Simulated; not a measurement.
# GeHCl (triplet): PBE, r2SCAN, PBE0, B3LYP, wB97M-V, B2PLYP over vertical spin and charge gaps, cc-pVTZ

How well do these functionals follow the top wave-function level for GeHCl (triplet) over vertical spin and charge gaps?

The runs use an electronic-structure code, Gaussian basis; cc-pVTZ, all electrons in the functionals, frozen cores in the correlation of double hybrids and RPA.

Plan: PBE, r2SCAN, PBE0, B3LYP, wB97M-V, B2PLYP, at charge 0, triplet; charge 0, singlet; charge 0, quintet; charge 1, doublet; charge 1, quartet.

10 further runs of the same task are left out: 4 for a known fault of the program, 6 set aside as unsound or not needed.

## Step 1: What is computed

The geometry is a PBE0/def2-TZVP stationary point (not a proven minimum). No spin-orbit coupling is included. The filled d shell of Ge may be among the frozen orbitals whatever the setting's name suggests; the logs give the count.

3 atoms, charge 0, spin multiplicity 3.

Atoms are counted from 1 here; the program's logs count them from 0.

Bond lengths: Ge1–Cl2 2.148 Å, Ge1–H3 1.556 Å. Angles: Cl2–Ge1–H3 115.2°.

No dispersion term is added; wB97M-V holds VV10 nonlocal correlation. B3LYP takes the VWN-RPA correlation.

The geometry shown and the zero of energy belong to the point charge 0, triplet. The yardstick, UCCSDT(Q), and other wave-function levels (R restricted, U unrestricted, valence and pair active spaces) come from earlier runs.

## Step 2: PBE, charge 0, triplet

Input file in.yaml:

```yaml
crystal:
  periodic: [false, false, false]
  atoms:
    - {symbol: Ge, position_ang: [0.000000, -0.039179, 0.691027]}
    - {symbol: Cl, position_ang: [0.000000, 0.042088, -1.455820]}
    - {symbol: H, position_ang: [0.000000, 1.343123, 1.405821]}
basis:
  gaussian: {orbitals: cc-pVTZ}
magnetization: {spin_polarized: true, initial_magnetization: 2}
hamiltonian: {xc: {name: PBE}}
output: {orbitals: {seedname: orbitals}}
```

Run with:

```bash
> dft run in.yaml --threads 1 --pin off --events-out ev --progress --plain --max-ram 4096MiB --backend cpu
```

Standard output, cut to the lines that bear on the results:

```text
Functional definition: PBE
  name "PBE"
  cite "Perdew, Burke & Ernzerhof, Phys. Rev. Lett. 77, 3865 (1996) doi:10.1103/PhysRevLett.77.3865"
  parent pbe
[...]
690 factors; their error is unknown
[...]
mean field -69043.69573067 eV, -2537.3090186043 hartree, gradient 4.5e-5 eV, S^2 2.002611; 0 other end points of the search recorded, 0 dependent functions left out
reference -69043.69576449 eV, -2537.3090198473 hartree; 26, 24 occupied and 65, 67 virtual orbitals, 690 factors
Total energy: -69043.69576449 eV, -2537.3090198473 hartree
```

It took 1.7 s on 1 thread of AMD EPYC 7R13, shared host.

From the report: ⟨S²⟩ of the determinant 2.003 (pure triplet: 2.00).

## Step 3: PBE, charge 0, singlet

Changes to in.yaml since step 2:

```diff
@@ -8,3 +8,3 @@
   gaussian: {orbitals: cc-pVTZ}
-magnetization: {spin_polarized: true, initial_magnetization: 2}
+magnetization: {spin_polarized: true, initial_magnetization: 0}
 hamiltonian: {xc: {name: PBE}}
```

Launched as before.

Standard output, cut to the lines that bear on the results:

```text
Functional definition: PBE
  name "PBE"
  cite "Perdew, Burke & Ernzerhof, Phys. Rev. Lett. 77, 3865 (1996) doi:10.1103/PhysRevLett.77.3865"
  parent pbe
[...]
690 factors; their error is unknown
[...]
mean field -69045.03221275 eV, -2537.3581334147 hartree, gradient 2.0e-5 eV, S^2 0.000000; 1 other end points of the search recorded, 0 dependent functions left out
reference -69045.03224273 eV, -2537.3581345166 hartree; 25, 25 occupied and 66, 66 virtual orbitals, 690 factors
Total energy: -69045.03224273 eV, -2537.3581345166 hartree
```

Wall time 1.8 s (1 thread of AMD EPYC 7R13, shared host).

From the report: ⟨S²⟩ of the determinant 0.000 (pure singlet: 0.00).

From charge 0, triplet: -30.8 kcal/mol.

## Step 4: PBE, charge 0, quintet

Changes to in.yaml since step 3:

```diff
@@ -8,3 +8,3 @@
   gaussian: {orbitals: cc-pVTZ}
-magnetization: {spin_polarized: true, initial_magnetization: 0}
+magnetization: {spin_polarized: true, initial_magnetization: 4}
 hamiltonian: {xc: {name: PBE}}
```

Same command.

Standard output, cut to the lines that bear on the results:

```text
Functional definition: PBE
  name "PBE"
  cite "Perdew, Burke & Ernzerhof, Phys. Rev. Lett. 77, 3865 (1996) doi:10.1103/PhysRevLett.77.3865"
  parent pbe
[...]
690 factors; their error is unknown
[...]
mean field -69036.81041073 eV, -2537.0559877635 hartree, gradient 3.8e-6 eV, S^2 6.003286; 8 other end points of the search recorded, 0 dependent functions left out
reference -69036.81044324 eV, -2537.0559889584 hartree; 27, 23 occupied and 64, 68 virtual orbitals, 690 factors
Total energy: -69036.81044324 eV, -2537.0559889584 hartree
```

Run time: 8 s. Hardware: 1 thread of AMD EPYC 7R13, shared host.

From the report: ⟨S²⟩ of the determinant 6.003 (pure quintet: 6.00).

From charge 0, triplet: +158.8 kcal/mol.

## Step 5: PBE, charge 1, doublet

Changes to in.yaml since step 4:

```diff
@@ -8,3 +8,4 @@
   gaussian: {orbitals: cc-pVTZ}
-magnetization: {spin_polarized: true, initial_magnetization: 4}
+total_charge: 1
+magnetization: {spin_polarized: true, initial_magnetization: 1}
 hamiltonian: {xc: {name: PBE}}
```

Same command.

Standard output, cut to the lines that bear on the results:

```text
Functional definition: PBE
  name "PBE"
  cite "Perdew, Burke & Ernzerhof, Phys. Rev. Lett. 77, 3865 (1996) doi:10.1103/PhysRevLett.77.3865"
  parent pbe
[...]
690 factors; their error is unknown
[...]
mean field -69036.14401173 eV, -2537.0314980521 hartree, gradient 3.6e-5 eV, S^2 0.753793; 0 other end points of the search recorded, 0 dependent functions left out
reference -69036.14404431 eV, -2537.0314992493 hartree; 25, 24 occupied and 66, 67 virtual orbitals, 690 factors
Total energy: -69036.14404431 eV, -2537.0314992493 hartree
```

Wall time 1.5 s (1 thread of AMD EPYC 7R13, shared host).

From the report: ⟨S²⟩ of the determinant 0.754 (pure doublet: 0.75).

From charge 0, triplet: +174.1 kcal/mol.

## Step 6: PBE, charge 1, quartet

Changes to in.yaml since step 5:

```diff
@@ -9,3 +9,3 @@
 total_charge: 1
-magnetization: {spin_polarized: true, initial_magnetization: 1}
+magnetization: {spin_polarized: true, initial_magnetization: 3}
 hamiltonian: {xc: {name: PBE}}
```

Launched as before.

Standard output, cut to the lines that bear on the results:

```text
Functional definition: PBE
  name "PBE"
  cite "Perdew, Burke & Ernzerhof, Phys. Rev. Lett. 77, 3865 (1996) doi:10.1103/PhysRevLett.77.3865"
  parent pbe
[...]
690 factors; their error is unknown
[...]
mean field -69031.68702065 eV, -2536.8677066509 hartree, gradient 5.0e-6 eV, S^2 3.754428; 10 other end points of the search recorded, 0 dependent functions left out
reference -69031.68705527 eV, -2536.8677079231 hartree; 26, 23 occupied and 65, 68 virtual orbitals, 690 factors
Total energy: -69031.68705527 eV, -2536.8677079231 hartree
```

It took 12 s on 1 thread of AMD EPYC 7R13, shared host.

From the report: ⟨S²⟩ of the determinant 3.754 (pure quartet: 3.75).

From charge 0, triplet: +276.9 kcal/mol.

## Step 7: r2SCAN, charge 0, triplet

Changes to in.yaml since step 6:

```diff
@@ -8,5 +8,3 @@
   gaussian: {orbitals: cc-pVTZ}
-total_charge: 1
-magnetization: {spin_polarized: true, initial_magnetization: 3}
-hamiltonian: {xc: {name: PBE}}
-output: {orbitals: {seedname: orbitals}}
+magnetization: {spin_polarized: true, initial_magnetization: 2}
+hamiltonian: {xc: {name: r2SCAN}}
```

Same command.

Standard output, cut to the lines that bear on the results:

```text
Functional definition: r2SCAN
  name "r2SCAN"
  cite "Furness, Kaplan, Ning, Perdew & Sun, J. Phys. Chem. Lett. 11, 8208 (2020) doi:10.1021/acs.jpclett.0c02405"
  cite "Furness, Kaplan, Ning, Perdew & Sun, J. Phys. Chem. Lett. 11, 9248 (2020) doi:10.1021/acs.jpclett.0c03077"
  parent r2scan
[...]
690 factors; their error is unknown
[...]
mean field -69056.39097436 eV, -2537.7755602046 hartree, gradient 2.9e-5 eV, S^2 2.005489; 0 other end points of the search recorded, 0 dependent functions left out
reference -69056.39098590 eV, -2537.7755606290 hartree; 26, 24 occupied and 65, 67 virtual orbitals, 690 factors
Total energy: -69056.39098590 eV, -2537.7755606290 hartree
```

Wall time 3.9 s (1 thread of AMD EPYC 7R13, shared host).

From the report: ⟨S²⟩ of the determinant 2.005 (pure triplet: 2.00).

## Step 8: r2SCAN, charge 0, singlet

Changes to in.yaml since step 7:

```diff
@@ -8,3 +8,3 @@
   gaussian: {orbitals: cc-pVTZ}
-magnetization: {spin_polarized: true, initial_magnetization: 2}
+magnetization: {spin_polarized: true, initial_magnetization: 0}
 hamiltonian: {xc: {name: r2SCAN}}
```

The command is unchanged.

Standard output, cut to the lines that bear on the results:

```text
Functional definition: r2SCAN
  name "r2SCAN"
  cite "Furness, Kaplan, Ning, Perdew & Sun, J. Phys. Chem. Lett. 11, 8208 (2020) doi:10.1021/acs.jpclett.0c02405"
  cite "Furness, Kaplan, Ning, Perdew & Sun, J. Phys. Chem. Lett. 11, 9248 (2020) doi:10.1021/acs.jpclett.0c03077"
  parent r2scan
[...]
690 factors; their error is unknown
[...]
mean field -69057.51889484 eV, -2537.8170105178 hartree, gradient 3.3e-6 eV, S^2 0.000000; 1 other end points of the search recorded, 0 dependent functions left out
reference -69057.51890542 eV, -2537.8170109067 hartree; 25, 25 occupied and 66, 66 virtual orbitals, 690 factors
Total energy: -69057.51890542 eV, -2537.8170109067 hartree
```

It took 9 s on 1 thread of AMD EPYC 7R13, shared host.

From the report: ⟨S²⟩ of the determinant 0.000 (pure singlet: 0.00).

From charge 0, triplet: -26.0 kcal/mol.

## Step 9: r2SCAN, charge 0, quintet

Changes to in.yaml since step 8:

```diff
@@ -8,3 +8,4 @@
   gaussian: {orbitals: cc-pVTZ}
-magnetization: {spin_polarized: true, initial_magnetization: 0}
+magnetization: {spin_polarized: true, initial_magnetization: 4}
 hamiltonian: {xc: {name: r2SCAN}}
+output: {forces: true}
```

The command is unchanged.

Standard output:

```text
Functional definition: r2SCAN
  name "r2SCAN"
  cite "Furness, Kaplan, Ning, Perdew & Sun, J. Phys. Chem. Lett. 11, 8208 (2020) doi:10.1021/acs.jpclett.0c02405"
  cite "Furness, Kaplan, Ning, Perdew & Sun, J. Phys. Chem. Lett. 11, 9248 (2020) doi:10.1021/acs.jpclett.0c03077"
  parent r2scan
  parameter k0 = 0.174
  parameter k1 = 0.065
  parameter a1 = 4.9479
  exchange = r2scan_x(k0 = k0, k1 = k1, a1 = a1)
  correlation = r2scan_c
690 factors; their error is unknown
mean field evaluation 1: about -69047.4981 eV, gradient 1.5e1 eV
mean field evaluation 2: about -69039.0763 eV, gradient 3.4e1 eV
mean field evaluation 4: about -69049.4309 eV, gradient 2.1e0 eV
mean field evaluation 8: about -69049.4622 eV, gradient 1.7e-1 eV
mean field evaluation 16: about -69049.4501 eV, gradient 1.4e-3 eV
mean field evaluation 32: about -69049.1304 eV, gradient 3.1e0 eV
mean field evaluation 64: about -69049.3562 eV, gradient 3.3e0 eV
mean field -69049.45005323 eV, -2537.5204860579 hartree, gradient 6.6e-6 eV, S^2 6.007488; 7 other end points of the search recorded, 0 dependent functions left out
the calculation of the forces begins
reference -69049.45006504 eV, -2537.5204864920 hartree; 27, 23 occupied and 64, 68 virtual orbitals, 690 factors
Total energy: -69049.45006504 eV, -2537.5204864920 hartree
Atom 0 at     0.000000    -0.039179     0.691027 Å, force     0.000000     0.012234     5.685927 eV/Å
Atom 1 at     0.000000     0.042088    -1.455820 Å, force    -0.000000    -0.295631    -6.684612 eV/Å
Atom 2 at     0.000000     1.343123     1.405821 Å, force    -0.000000     0.283398     0.998685 eV/Å
Dipole moment:    -0.000000    -0.041743    -0.448395 e Å
```

It took 21 s on 1 thread of AMD EPYC 7R13, shared host.

From the report: ⟨S²⟩ of the determinant 6.007 (pure quintet: 6.00).

From charge 0, triplet: +160.1 kcal/mol.

## Step 10: r2SCAN, charge 1, doublet

Changes to in.yaml since step 9:

```diff
@@ -8,4 +8,4 @@
   gaussian: {orbitals: cc-pVTZ}
-magnetization: {spin_polarized: true, initial_magnetization: 4}
+total_charge: 1
+magnetization: {spin_polarized: true, initial_magnetization: 1}
 hamiltonian: {xc: {name: r2SCAN}}
-output: {forces: true}
```

Launched as before.

Standard output, cut to the lines that bear on the results:

```text
Functional definition: r2SCAN
  name "r2SCAN"
  cite "Furness, Kaplan, Ning, Perdew & Sun, J. Phys. Chem. Lett. 11, 8208 (2020) doi:10.1021/acs.jpclett.0c02405"
  cite "Furness, Kaplan, Ning, Perdew & Sun, J. Phys. Chem. Lett. 11, 9248 (2020) doi:10.1021/acs.jpclett.0c03077"
  parent r2scan
[...]
690 factors; their error is unknown
[...]
mean field -69048.59697366 eV, -2537.4891359620 hartree, gradient 5.3e-5 eV, S^2 0.758837; 0 other end points of the search recorded, 0 dependent functions left out
reference -69048.59698531 eV, -2537.4891363899 hartree; 25, 24 occupied and 66, 67 virtual orbitals, 690 factors
Total energy: -69048.59698531 eV, -2537.4891363899 hartree
```

Wall time 4.1 s (1 thread of AMD EPYC 7R13, shared host).

From the report: ⟨S²⟩ of the determinant 0.759 (pure doublet: 0.75).

From charge 0, triplet: +179.7 kcal/mol.

## Step 11: r2SCAN, charge 1, quartet

Changes to in.yaml since step 10:

```diff
@@ -9,3 +9,4 @@
 total_charge: 1
-magnetization: {spin_polarized: true, initial_magnetization: 1}
+magnetization: {spin_polarized: true, initial_magnetization: 3}
 hamiltonian: {xc: {name: r2SCAN}}
+output: {forces: true}
```

Same command.

Standard output:

```text
Functional definition: r2SCAN
  name "r2SCAN"
  cite "Furness, Kaplan, Ning, Perdew & Sun, J. Phys. Chem. Lett. 11, 8208 (2020) doi:10.1021/acs.jpclett.0c02405"
  cite "Furness, Kaplan, Ning, Perdew & Sun, J. Phys. Chem. Lett. 11, 9248 (2020) doi:10.1021/acs.jpclett.0c03077"
  parent r2scan
  parameter k0 = 0.174
  parameter k1 = 0.065
  parameter a1 = 4.9479
  exchange = r2scan_x(k0 = k0, k1 = k1, a1 = a1)
  correlation = r2scan_c
690 factors; their error is unknown
mean field evaluation 1: about -69042.9389 eV, gradient 1.7e1 eV
mean field evaluation 2: about -69042.3576 eV, gradient 1.9e1 eV
mean field evaluation 4: about -69044.3056 eV, gradient 2.8e0 eV
mean field evaluation 8: about -69044.3675 eV, gradient 1.1e-1 eV
mean field evaluation 16: about -69044.3581 eV, gradient 1.1e-3 eV
mean field evaluation 32: about -69044.3578 eV, gradient 4.6e-1 eV
mean field evaluation 64: about -69044.3662 eV, gradient 2.2e-1 eV
mean field evaluation 96: about -69044.3547 eV, gradient 1.3e-1 eV
mean field -69044.35897277 eV, -2537.3333923020 hartree, gradient 1.2e-6 eV, S^2 3.759654; 10 other end points of the search recorded, 0 dependent functions left out
the calculation of the forces begins
reference -69044.35898497 eV, -2537.3333927504 hartree; 26, 23 occupied and 65, 68 virtual orbitals, 690 factors
Total energy: -69044.35898497 eV, -2537.3333927504 hartree
Atom 0 at     0.000000    -0.039179     0.691027 Å, force    -0.000000    -0.571118     3.098624 eV/Å
Atom 1 at     0.000000     0.042088    -1.455820 Å, force     0.000000     0.329550    -2.881100 eV/Å
Atom 2 at     0.000000     1.343123     1.405821 Å, force     0.000000     0.241568    -0.217524 eV/Å
Dipole moment:     0.023535     0.069940    -0.215409 e Å
```

It took 55 s on 1 thread of AMD EPYC 7R13, shared host.

From the report: ⟨S²⟩ of the determinant 3.760 (pure quartet: 3.75).

From charge 0, triplet: +277.5 kcal/mol.

## Step 12: PBE0, charge 0, triplet

Changes to in.yaml since step 11:

```diff
@@ -8,5 +8,4 @@
   gaussian: {orbitals: cc-pVTZ}
-total_charge: 1
-magnetization: {spin_polarized: true, initial_magnetization: 3}
-hamiltonian: {xc: {name: r2SCAN}}
-output: {forces: true}
+magnetization: {spin_polarized: true, initial_magnetization: 2}
+hamiltonian: {xc: {name: PBE0}}
+output: {orbitals: {seedname: orbitals}}
```

Same command.

Standard output, cut to the lines that bear on the results:

```text
Functional definition: PBE0
  name "PBE0"
  cite "Adamo & Barone, J. Chem. Phys. 110, 6158 (1999) doi:10.1063/1.478522"
  cite "Perdew, Burke & Ernzerhof, Phys. Rev. Lett. 77, 3865 (1996) doi:10.1103/PhysRevLett.77.3865"
  parent pbe
[...]
563 factors; integrals over basis functions are off by at most 6.8e-4 eV
[...]
mean field -69046.19241585 eV, -2537.4007700924 hartree, gradient 6.5e-5 eV, S^2 2.004036; 0 other end points of the search recorded, 0 dependent functions left out
reference -69046.19244151 eV, -2537.4007710352 hartree; 26, 24 occupied and 65, 67 virtual orbitals, 563 factors
Total energy: -69046.19244151 eV, -2537.4007710352 hartree
```

Wall time 2.9 s (1 thread of AMD EPYC 7R13, shared host).

From the report: ⟨S²⟩ of the determinant 2.004 (pure triplet: 2.00).

The fields below are evaluated on a grid from the run's orbitals.

Frontier orbitals at PBE0/cc-pVTZ (alpha spin), with the share of their density that lies nearest to each atom:

| orbital | energy (eV) | lies on |
| --- | --- | --- |
| HOMO-1 | -8.01 | Ge1 50 %; Cl2 27 %; H3 23 % |
| HOMO | -5.45 | Ge1 74 %; H3 14 %; Cl2 12 % |
| LUMO | -0.69 | Ge1 50 %; Cl2 27 %; H3 24 % |

ELF in a plane through or near 3 of the atoms.

Values, 10 rows by 14 columns:
```
0.00 0.00 0.00 0.00 0.00 0.00 0.01 0.03 0.02 0.00 0.00 0.00 0.00 0.00
0.00 0.00 0.00 0.00 0.00 0.03 0.21 0.44 0.35 0.12 0.01 0.00 0.00 0.00
0.00 0.00 0.02 0.07 0.05 0.09 0.45 0.64 0.61 0.32 0.02 0.00 0.00 0.00
0.00 0.02 0.30 0.58 0.57 0.31 0.24 0.36 0.20 0.35 0.07 0.01 0.00 0.00
0.00 0.08 0.62 0.88 0.81 0.76 0.20 0.56 0.32 0.69 0.67 0.20 0.00 0.00
0.00 0.08 0.65 0.79 0.84 0.59 0.53 0.16 0.55 0.99 0.99 0.73 0.02 0.00
0.00 0.04 0.45 0.80 0.76 0.86 0.52 0.17 0.88 1.00 0.99 0.72 0.02 0.00
0.00 0.01 0.19 0.57 0.77 0.70 0.28 0.03 0.50 0.94 0.87 0.21 0.00 0.00
0.00 0.00 0.02 0.09 0.21 0.18 0.04 0.00 0.01 0.07 0.03 0.00 0.00 0.00
0.00 0.00 0.00 0.00 0.00 0.00 0.00 0.00 0.00 0.00 0.00 0.00 0.00 0.00
```
The map spans 8.6 Å across and 6.5 Å up, centred on the molecule. Atoms in the plane (x, y in Å): Ge1 (0.3, 0.6), Cl2 (-1.7, -0.2), H3 (1.4, -0.4).

On the surface of density 0.002 e/bohr³ the electrostatic potential runs from -0.43 V near Cl2 to 1.46 V near Ge1.

The spin density lies nearest to Ge1 71 %; H3 18 %; Cl2 11 %.

## Step 13: PBE0, charge 0, singlet

Changes to in.yaml since step 12:

```diff
@@ -8,3 +8,3 @@
   gaussian: {orbitals: cc-pVTZ}
-magnetization: {spin_polarized: true, initial_magnetization: 2}
+magnetization: {spin_polarized: true, initial_magnetization: 0}
 hamiltonian: {xc: {name: PBE0}}
```

The command is unchanged.

Standard output, cut to the lines that bear on the results:

```text
Functional definition: PBE0
  name "PBE0"
  cite "Adamo & Barone, J. Chem. Phys. 110, 6158 (1999) doi:10.1063/1.478522"
  cite "Perdew, Burke & Ernzerhof, Phys. Rev. Lett. 77, 3865 (1996) doi:10.1103/PhysRevLett.77.3865"
  parent pbe
[...]
563 factors; integrals over basis functions are off by at most 6.8e-4 eV
[...]
mean field -69047.44333600 eV, -2537.4467405601 hartree, gradient 6.5e-6 eV, S^2 0.000000; 1 other end points of the search recorded, 0 dependent functions left out
reference -69047.44335854 eV, -2537.4467413883 hartree; 25, 25 occupied and 66, 66 virtual orbitals, 563 factors
Total energy: -69047.44335854 eV, -2537.4467413883 hartree
```

It took 4.1 s on 1 thread of AMD EPYC 7R13, shared host.

From the report: ⟨S²⟩ of the determinant 0.000 (pure singlet: 0.00).

From charge 0, triplet: -28.8 kcal/mol.

Orbitals, density, ELF and potential are computed afterwards from the orbital file.

Frontier orbitals at PBE0/cc-pVTZ (alpha spin), with the share of their density that lies nearest to each atom:

| orbital | energy (eV) | lies on |
| --- | --- | --- |
| HOMO-1 | -9.62 | Cl2 88 %; Ge1 10 % |
| HOMO | -6.67 | Ge1 58 %; H3 24 %; Cl2 18 % |
| LUMO | -3.03 | Ge1 73 %; H3 16 %; Cl2 11 % |

ELF in a plane through or near 3 of the atoms.

Ten even steps from ' ' (0.00) to '@' (1.00):
```
                      ..::==++++==::..                  
                    ..--**%%@@@@%%##++..                
                    ::**@@@@@@@@@@@@@@++..              
                    ::**@@@@@@@@@@@@@@**::              
                    ::**@@@@@@@@@@@@@@**::              
        ..::----::  ..==##++====**####==..              
      ..--==****++::::----::----::==++::                
      ::==**##%%##++==--::==****--::--::..              
      --**%%%%%%%%####++..==++++----****++==::          
      ==**%%%%==..::####--::++==..++@@@@@@%%**::        
      ==**%%##..%%--++##++....::**@@@@@@@@@@%%==        
      --**####--==::++##**----**@@@@@@@@@@@@@@++..      
      ::++##%%%%####%%##==::--##@@@@@@@@@@@@@@++        
      ::==**##%%%%%%##**--....++@@@@@@@@@@@@##--        
      ..::++**##%%##**==::    --##@@@@@@@@%%++..        
        ..::--==++==--::        --**####++::            
            ..::::::..            ::--::..              
                                                        
                                                        
                                                        
```
The map spans 8.6 Å across and 6.5 Å up, centred on the molecule. Atoms in the plane (x, y in Å): Ge1 (0.3, 0.6), Cl2 (-1.7, -0.2), H3 (1.4, -0.4).

On the surface of density 0.002 e/bohr³ the electrostatic potential runs from -0.49 to 2.67 V.

(Part 1 of 3 ends here.)
